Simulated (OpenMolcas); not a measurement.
**Ag⁵⁺ among point charges: CASSCF and CASPT2 levels and susceptibility**

Aim: the splitting of the states of Ag⁵⁺ in the field of 6 point charges, its lowest levels with spin-orbit coupling and its magnetic susceptibility.

Method: state-averaged CASSCF and CASPT2, spin-orbit coupling by RASSI with atomic mean-field integrals. Code: OpenMolcas 26.06.

## (1) Starting point

```
Species                           : Ag⁵⁺ (silver, Z = 47, 42 electrons)
Basis                             : ANO-RCC-VDZP [6s5p3d1f], 43 functions
Scalar Hamiltonian                : DKH2, point nucleus
Inactive shells                   : 1s 2s 2p 3s 3p 3d 4s 4p
Active space                      : 6 electrons in 5 orbitals (4d)
Some configurations of this space : 4d6
Orbitals                          : optimised for each spin and parity, averaged over all roots
```

Outer shells as boxes (Hund's rule):

4d6
```
4d [↑↓][↑ ][↑ ][↑ ][↑ ]
```

The ion sits among 6 point charges of -1.7 e arranged as a trigonal prism (D3h), 2.09 Å from the ion, with a polar angle of 53.5° against the regular 49.1°.

The work runs as a chain of OpenMolcas steps in one folder; each step below is one input file. Labels, J, g values, rates, χT and fits are worked out afterwards by a script from the matrices that RASSI stores.

## (2) GATEWAY and SEWARD: basis and integrals

a.inp

```
&GATEWAY
Coord
1

Ag 0.0 0.0 0.0
Basis=ANO-RCC-VDZP
Group=NoSym
NoMove
AngMom=0.0 0.0 0.0
AMFI
XField
6 Angstrom 0
1.680473 0.000000 1.242622 -1.700000
-0.840237 1.455332 1.242622 -1.700000
-0.840237 -1.455332 1.242622 -1.700000
1.680473 0.000000 -1.242622 -1.700000
-0.840237 1.455332 -1.242622 -1.700000
-0.840237 -1.455332 -1.242622 -1.700000
&SEWARD
```

Launch:

```sh
$ OMP_NUM_THREADS=1 MOLCAS_MEM=1689 MOLCAS_PROJECT=a pymolcas a.inp > a.log
```

Log:

```text
Basis set label: AG.ANO-RCC...6S5P3D1F.

      Electronic valence basis set:
      ------------------
      Associated Effective Charge  47.000000 au
      Associated Actual Charge     47.000000 au
      Nuclear Model: Point charge

      Shell  nPrim  nBasis  Cartesian Spherical Contaminant
         s      21       6        X
         p      18       5        X
         d      13       3                 X
         f       6       1                 X
                  Relativistic Douglas-Kroll-Hess integrals:
                    - DKH order of Hamiltonian: 2
                    - DKH order of Properties : 0
                  Atomic mean-field integrals
```

## (3) Reference wave functions, quintets, 5 roots

a.inp

```
&RASSCF
FileOrb=start.orb
Symmetry=1
Spin=5
nActEl=6 0 0
Inactive=18
Ras2=5
CIRoot=5 5 1
SDav=5
CIMx=300
Iter=120 100
PrWF=0.3
OrbListing=Nothing
MaxOrb=0
>>> COPY $Project.JobIph JOB001
```

start.orb holds the contracted functions of the basis, ordered by shell, or the orbitals of the step before.

Log, cut to the lines that bear on the results:

```text
[...]
      Number of active orbitals                  5
[...]
      Spin quantum number                      2.0
[...]
      Active orbitals                            5
[...]
      Number of CSFs                             5
      Number of root(s) required                 5
[...]
      Convergence after  7 iterations
[...]
      Natural orbitals and occupation numbers for root  1
      sym 1:   2.000000   1.000000   1.000000   1.000000   1.000000
      Natural orbitals and occupation numbers for root  2
      sym 1:   1.000000   1.000000   1.000000   1.000000   2.000000
      Natural orbitals and occupation numbers for root  3
      sym 1:   2.000000   1.000000   1.000000   1.000000   1.000000
::    RASSCF root number  1 Total energy:  -5318.38013289
::    RASSCF root number  2 Total energy:  -5318.37968501
::    RASSCF root number  3 Total energy:  -5318.37968500
::    RASSCF root number  4 Total energy:  -5318.37061892
::    RASSCF root number  5 Total energy:  -5318.37061889
```

## (4) CASSCF: triplets, 45 roots

a.inp

```
&RASSCF
FileOrb=start.orb
Symmetry=1
Spin=3
nActEl=6 0 0
Inactive=18
Ras2=5
CIRoot=45 45 1
SDav=45
CIMx=300
Iter=120 100
PrWF=0.3
OrbListing=Nothing
MaxOrb=0
>>> COPY $Project.JobIph JOB002
```

Launch:

```sh
$ OMP_NUM_THREADS=1 MOLCAS_MEM=1689 MOLCAS_PROJECT=a pymolcas a.inp > a.log
```

Log, cut to the lines that bear on the results:

```text
[...]
      Number of active orbitals                  5
[...]
      Spin quantum number                      1.0
[...]
      Active orbitals                            5
[...]
      Number of CSFs                            45
      Number of root(s) required                45
[...]
      Convergence after  7 iterations
[...]
      Natural orbitals and occupation numbers for root  1
      sym 1:   1.837316   0.730503   1.350839   0.730501   1.350842
      Natural orbitals and occupation numbers for root  2
      sym 1:   1.837358   0.730528   1.350795   0.730526   1.350793
      Natural orbitals and occupation numbers for root  3
      sym 1:   1.616029   0.999536   1.191985   1.000465   1.191986
::    RASSCF root number  1 Total energy:  -5318.27928310
::    RASSCF root number  2 Total energy:  -5318.27927529
::    RASSCF root number  3 Total energy:  -5318.27634125
[...]
::    RASSCF root number 27 Total energy:  -5318.24483046
::    RASSCF root number 28 Total energy:  -5318.24483046
::    RASSCF root number 29 Total energy:  -5318.24248697
::    RASSCF root number 30 Total energy:  -5318.24246064
```

## (5) CASSCF: singlets, 50 roots

a.inp

```
&RASSCF
FileOrb=start.orb
Symmetry=1
Spin=1
nActEl=6 0 0
Inactive=18
Ras2=5
CIRoot=50 50 1
SDav=50
CIMx=300
Iter=120 100
PrWF=0.3
OrbListing=Nothing
MaxOrb=0
>>> COPY $Project.JobIph JOB003
```

Log, cut to the lines that bear on the results:

```text
[...]
      Number of active orbitals                  5
[...]
      Spin quantum number                      0.0
[...]
      Active orbitals                            5
[...]
      Number of CSFs                            50
      Number of root(s) required                50
[...]
      Convergence after  7 iterations
[...]
      Natural orbitals and occupation numbers for root  1
      sym 1:   1.736705   0.635892   1.495755   0.635892   1.495755
      Natural orbitals and occupation numbers for root  2
      sym 1:   1.885440   0.646597   1.443246   0.917432   1.107284
      Natural orbitals and occupation numbers for root  3
      sym 1:   1.107092   0.917435   1.443585   0.646595   1.885294
::    RASSCF root number  1 Total energy:  -5318.22952565
::    RASSCF root number  2 Total energy:  -5318.22751442
::    RASSCF root number  3 Total energy:  -5318.22751440
[...]
::    RASSCF root number 27 Total energy:  -5318.17018252
::    RASSCF root number 28 Total energy:  -5318.17018250
::    RASSCF root number 29 Total energy:  -5318.14830536
::    RASSCF root number 30 Total energy:  -5318.14712372
```

## (6) State interaction with spin-orbit coupling

a.inp

```
&RASSI
NrOfJobIphs=3 5 45 50
1 2 3 4 5
1 2 3 4 5 6 7 8 9 10 11 12 13 14 15 16 17 18 19 20 21 22 23 24 25 26 27
28 29 30 31 32 33 34 35 36 37 38 39 40 41 42 43 44 45
1 2 3 4 5 6 7 8 9 10 11 12 13 14 15 16 17 18 19 20 21 22 23 24 25 26 27
28 29 30 31 32 33 34 35 36 37 38 39 40 41 42 43 44 45 46 47 48 49 50
IphNames
JOB001
JOB002
JOB003
EJob
SpinOrbit
DIPRint=1.0
SOCoupling=1000.0
Subsets=2
Property=9
'ANGMOM' 1 'ANGMOM' 2 'ANGMOM' 3 'MLTPL  1' 1 'MLTPL  1' 2 'MLTPL  1' 3
'AMFI' 1 'AMFI' 2 'AMFI' 3
SOProperty=3
'ANGMOM' 1 'ANGMOM' 2 'ANGMOM' 3
```

Launch:

```sh
$ OMP_NUM_THREADS=1 MOLCAS_MEM=1689 MOLCAS_PROJECT=a pymolcas a.inp > a.log
```

Log:

```text
SPIN-FREE ENERGIES:
  (Shifted by EMIN (a.u.) =      -5318.3801328942)

 SF State       Relative EMIN(au)   Rel lowest level(eV)    D:o, cm**(-1)      L_eff

     1             0.0000000000        0.0000000000              0.0000         2.0
     2             0.0004478886        0.0121876696             98.3002         2.0
     3             0.0004478943        0.0121878259             98.3014         2.0
     4             0.0095139696        0.2588883027           2088.0750         2.0
     5             0.0095140043        0.2588892448           2088.0826         2.0
     6             0.1008497933        2.7442626777          22133.9712         4.9
     7             0.1008576029        2.7444751876          22135.6852         4.9
     8             0.1037916470        2.8243145956          22779.6335         5.0
     9             0.1037916470        2.8243145956          22779.6335         5.0
    10             0.1055922281        2.8733109023          23174.8153         5.0
    11             0.1055922316        2.8733109999          23174.8161         5.0
    12             0.1058695705        2.8808577746          23235.6850         4.4
    13             0.1058695705        2.8808577746          23235.6850         4.4
    14             0.1078463430        2.9346484954          23669.5364         4.7
    15             0.1127107230        3.0670150165          24737.1444         5.0
    16             0.1127107230        3.0670150165          24737.1444         5.0
    17             0.1176222972        3.2006657609          25815.1103         1.8
    18             0.1187450696        3.2312179534          26061.5304         3.0
    19             0.1187450812        3.2312182692          26061.5329         3.0
    20             0.1202636268        3.2725400012          26394.8152         3.0
    21             0.1202636285        3.2725400470          26394.8155         3.0
    22             0.1253635124        3.4113149576          27514.1107         3.2
    23             0.1253902480        3.4120424709          27519.9785         3.2
    24             0.1264226416        3.4401353320          27746.5627         2.7
    25             0.1264226433        3.4401353764          27746.5630         2.7
    26             0.1293666472        3.5202458044          28392.6972         4.0
    27             0.1294645522        3.5229099344          28414.1849         4.0
    28             0.1294645522        3.5229099344          28414.1849         4.0
    29             0.1305938874        3.5536407115          28662.0453         3.0
    30             0.1332891832        3.6269834462          29253.5943         3.7
    31             0.1332891939        3.6269837374          29253.5967         3.7
    32             0.1353024299        3.6817666799          29695.4509         4.0
    33             0.1353024339        3.6817667878          29695.4518         4.0
    34             0.1376459217        3.7455363402          30209.7879         4.0
    35             0.1376722494        3.7462527534          30215.5662         4.0
    51             0.1506072485        4.0982320104          33054.4703         5.9
    52             0.1526184756        4.1529602869          33495.8837         5.9
    53             0.1526184900        4.1529606801          33495.8868         5.9
    54             0.1554707522        4.2305746892          34121.8860         6.0
    55             0.1554707632        4.2305749886          34121.8885         6.0
Eigenvalues of complex Hamiltonian:
   -----------------------------------
  (Shifted by EMIN (a.u.) =      -5318.3801328942)

 SO State       Relative EMIN(au)   Rel lowest level(eV)    D:o, cm**(-1)     J-value

     1            -0.0142042296        0.0000000000              0.0000         1.6
     2            -0.0142042296        0.0000000000              0.0000         1.6
     3            -0.0112890648        0.0793256745            639.8047         2.7
     4            -0.0112888757        0.0793308208            639.8462         2.7
     5            -0.0112380793        0.0807130601            650.9947         3.9
     6            -0.0109397508        0.0888309931            716.4703         3.8
     7            -0.0109397331        0.0888314748            716.4742         3.8
     8            -0.0104344929        0.1025797600            827.3616         3.4
     9            -0.0104344912        0.1025798066            827.3619         3.4
    10            -0.0017667169        0.3384419620           2729.7185         2.4
    11            -0.0017667140        0.3384420397           2729.7191         2.4
    12             0.0007252037        0.4062505743           3276.6319         2.7
    13             0.0007252159        0.4062509070           3276.6345         2.7
    14             0.0038081994        0.4901431613           3953.2712         2.7
    15             0.0042965075        0.5034307015           4060.4424         1.5
    16             0.0042965963        0.5034331187           4060.4619         1.5
    17             0.0056904247        0.5413611224           4366.3719         1.9
    18             0.0097331282        0.6513686882           5253.6428         1.2
    19             0.0097331293        0.6513687170           5253.6430         1.2
    20             0.0112996992        0.6939972569           5597.4654         2.0
    21             0.0112997138        0.6939976551           5597.4686         2.0
    22             0.0131478797        0.7442888108           6003.0941         1.5
    23             0.0151019072        0.7974606082           6431.9536         1.0
    24             0.0151019212        0.7974609885           6431.9566         1.0
    25             0.0164184331        0.8332851014           6720.8976         0.6
    26             0.0899321391        2.8336949496          22855.2911         3.3
    27             0.0899418349        2.8339587879          22857.4191         3.3
    28             0.0907949308        2.8571727081          23044.6520         3.4
    29             0.0907949329        2.8571727656          23044.6525         3.4
    30             0.0920680212        2.8918152630          23324.0631         4.0
    31             0.0920680212        2.8918152626          23324.0631         4.0
    32             0.0958388122        2.9944237139          24151.6560         4.7
    33             0.0958388122        2.9944237138          24151.6560         4.7
    34             0.0961304490        3.0023595565          24215.6629         3.5
    35             0.0961304490        3.0023595564          24215.6629         3.5
    36             0.0965341876        3.0133458425          24304.2733         4.9
    37             0.0966682513        3.0169939018          24333.6969         4.9
    38             0.0966746690        3.0171685362          24335.1054         4.9
    39             0.0972914415        3.0339517700          24470.4713         5.4
    40             0.0972914438        3.0339518337          24470.4718         5.4
    41             0.0983666163        3.0632087686          24706.4449         4.1
Weights of the five most important spin-orbit-free states for each spin-orbit state.

 SO State  Total energy (au)           Spin-free states, spin, and weights
 -------------------------------------------------------------------------------------------------------
    1        -0.014204       2 2.0  0.4862    3 2.0  0.4862   22 1.0  0.0112   23 1.0  0.0112    6 1.0  0.0016
    2        -0.014204       2 2.0  0.4862    3 2.0  0.4862   22 1.0  0.0112   23 1.0  0.0112    6 1.0  0.0016
    3        -0.011289       2 2.0  0.3815    3 2.0  0.3815    4 2.0  0.1044    5 2.0  0.1044   22 1.0  0.0091
    4        -0.011289       3 2.0  0.3815    2 2.0  0.3815    4 2.0  0.1044    5 2.0  0.1044   23 1.0  0.0091
    5        -0.011238       1 2.0  0.6728    4 2.0  0.1365    5 2.0  0.1365    3 2.0  0.0131    2 2.0  0.0131
    6        -0.010940       1 2.0  0.6031    4 2.0  0.2696    3 2.0  0.0365    2 2.0  0.0365    5 2.0  0.0260
    7        -0.010940       1 2.0  0.6030    5 2.0  0.2696    2 2.0  0.0365    3 2.0  0.0365    4 2.0  0.0260
    8        -0.010434       1 2.0  0.3339    2 2.0  0.3065    5 2.0  0.1647    4 2.0  0.1647   21 1.0  0.0098
    9        -0.010434       1 2.0  0.3339    3 2.0  0.3065    4 2.0  0.1647    5 2.0  0.1647   20 1.0  0.0098
   10        -0.001767       2 2.0  0.4981    1 2.0  0.4879   21 1.0  0.0035   39 1.0  0.0016   40 1.0  0.0016
   11        -0.001767       3 2.0  0.4981    1 2.0  0.4879   20 1.0  0.0035   39 1.0  0.0016   40 1.0  0.0016
   12         0.000725       3 2.0  0.3404    2 2.0  0.3403    1 2.0  0.1764    5 2.0  0.1052    4 2.0  0.0187
```

These steps took 23 s in all on 1 thread of Arm Neoverse V1, shared host.

States without spin-orbit coupling:

| state | degeneracy | E (cm-1) | free-ion L (%) |
| --- | --- | --- | --- |
| 5A1 | 1 | 0 | D (100) |
| 5E | 2 | 98 | D (100) |
| 5E | 2 | 2088 | D (100) |
| 3A2 | 1 | 22134 | H (91) |
| 3A1 | 1 | 22136 | H (91) |
| 3E | 2 | 22780 | H (100) |
| 3E | 2 | 23175 | H (98) |
| 3E | 2 | 23236 | H (73) |
| 3A2 | 1 | 23670 | H (87) |
| 3E | 2 | 24737 | H (100) |
| 3A2 | 1 | 25815 | P (71) |
| 3E | 2 | 26062 | P (52) |
| 3E | 2 | 26395 | F (97) |
| 3A2 | 1 | 27514 | F (90) |
| 3A1 | 1 | 27520 | F (90) |
| 3E | 2 | 27747 | F (75) |
| 3A1 | 1 | 28393 | G (100) |
| 3E | 2 | 28414 | G (100) |
| 3A2 | 1 | 28662 | F (63) |
| 3E | 2 | 29254 | G (86) |
| 3E | 2 | 29695 | G (94) |
| 3A1 | 1 | 30210 | G (98) |
| 3A2 | 1 | 30216 | G (98) |
| 1A1 | 1 | 33054 | I (95) |

With spin-orbit coupling:

```csv
E (cm-1),Degeneracy,Label,2S+1,g
0.0,2,E,5,0.00 0.00 11.95
639.8,2,,5,0.00 0.00 8.40
651.0,1,A1,5,
716.5,2,E,5,0.00 0.00 3.29
827.4,2,E,5,0.00 0.00 6.03
2730,2,E,5,0.00 0.00 5.96
3277,2,E,5,0.00 0.00 1.13
3953,1,A2,5,
4060,2,,5,0.00 0.00 9.54
4366,1,A1,5,
5254,2,E,5,0.00 0.00 5.95
5597,2,E,5,0.00 0.00 3.39
6003,1,A2,5,
6432,2,E,5,0.00 0.00 4.15
6721,1,A1,5,
22855,1,A1,3,
22857,1,A2,3,
23045,2,E,3,0.00 0.00 5.31
23324,2,E,3,0.00 0.00 9.48
24152,2,E,3,0.00 0.00 3.00
24216,2,E,3,0.00 0.00 11.91
24304,1,A1,3,
24334,1,A1,3,
24335,1,A2,3,
```

The table of states holds 24 of 66 computed; the rest, higher up, is left out. Labels of spin-orbit levels are those of the rotation subgroup (D3 for D3h). Principal g values are given for doublets only; a zero marks a field direction without first-order Zeeman splitting.

Powder χT (cm³ K/mol): 4.47 at 2 K, 4.48 at 5 K, 4.49 at 10 K, 4.52 at 20 K, 4.60 at 50 K, 4.73 at 100 K, 4.87 at 150 K, 4.99 at 200 K, 5.09 at 250 K, 5.18 at 300 K.

Orbitals of the lowest block (energies include the constant potential of the surroundings):

| shell | space | energy (hartree) | mean occupation | ⟨r²⟩ (bohr²) |
| --- | --- | --- | --- | --- |
| 1s | inactive | -942.2276 | 2.000 | 0.00127 |
| 2s | inactive | -142.1389 | 2.000 | 0.0213 |
| 2p | inactive | -127.3629 | 6.000 | 0.0169 |
| 3s | inactive | -27.6301 | 2.000 | 0.154 |
| 3p | inactive | -22.6391 | 6.000 | 0.155 |
| 3d | inactive | -14.7407 | 10.000 | 0.141 |
| 4s | inactive | -4.4226 | 2.000 | 0.940 |
| 4p | inactive | -2.8357 | 6.000 | 1.07 |
| 4d | RAS2 |  | 6.000 | 1.58 |

[end of part 1 of 2]
